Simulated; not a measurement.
Crystal: CrAuS2.

```
Au Cr S
1.0
     1.77062    1.02227    7.10803
    -1.77062    1.02227    7.10803
     0.00000   -2.04454    7.10803
Au Cr S
1 1 2
Direct
  0.00000 0.00000 0.00000
  0.50000 0.50000 0.50000
  0.10768 0.10768 0.10768
  0.89232 0.89232 0.89232
```

The cell comes from a database or a generator and needn't be the stable form of this composition.

Alike in all runs: program unnamed; functional PBE; potentials or basis built-in PAW; cutoff 420 eV (not typed: the program's choice for these potentials); k mesh 9 × 9 × 9; occupations fermi-dirac, width 0.05 eV.

The same cell was started in several ways:

| start | free energy over the lowest (meV/atom) | net moment (μB) | site or absolute moments (μB) | gap |
| --- | --- | --- | --- | --- |
| collinear spin, random start of up to 0.8 μB | 0.0 | 3.00 | Au -0.00; Cr +2.66; S -0.04 | 0.63 eV |
| no spin polarisation | 299.2 | - | - | none (metal or under the smearing width) |
| collinear spin, ferromagnetic start of up to 3 μB | 0.0 | 3.00 | Au -0.00; Cr +2.66; S -0.04 | 0.63 eV |

Allowing spin polarisation gains 299 meV/atom. A still lower state may exist.

Caveats: odd divisions of the mesh miss points on the zone boundary, where band edges often lie, so the gap on the mesh can be too wide (some runs); spin-orbit coupling is left out, which moves the levels of the heavy elements (some runs); a cell with one magnetic atom can't hold antiferromagnetic order, which such compounds often take (some runs).

Timing: 3 timed runs behind this (PBE single point; inputs of 4 atoms) needed 5.8 to 19 s of wall time each, on 2 threads of Arm Neoverse V1. Launch command: `dft run input.yaml --threads 2 --pin off --max-ram 5632MiB --backend cpu --events-out ev --progress --plain --runs-dir out`. The hosts were shared with other jobs. The program was a development build.
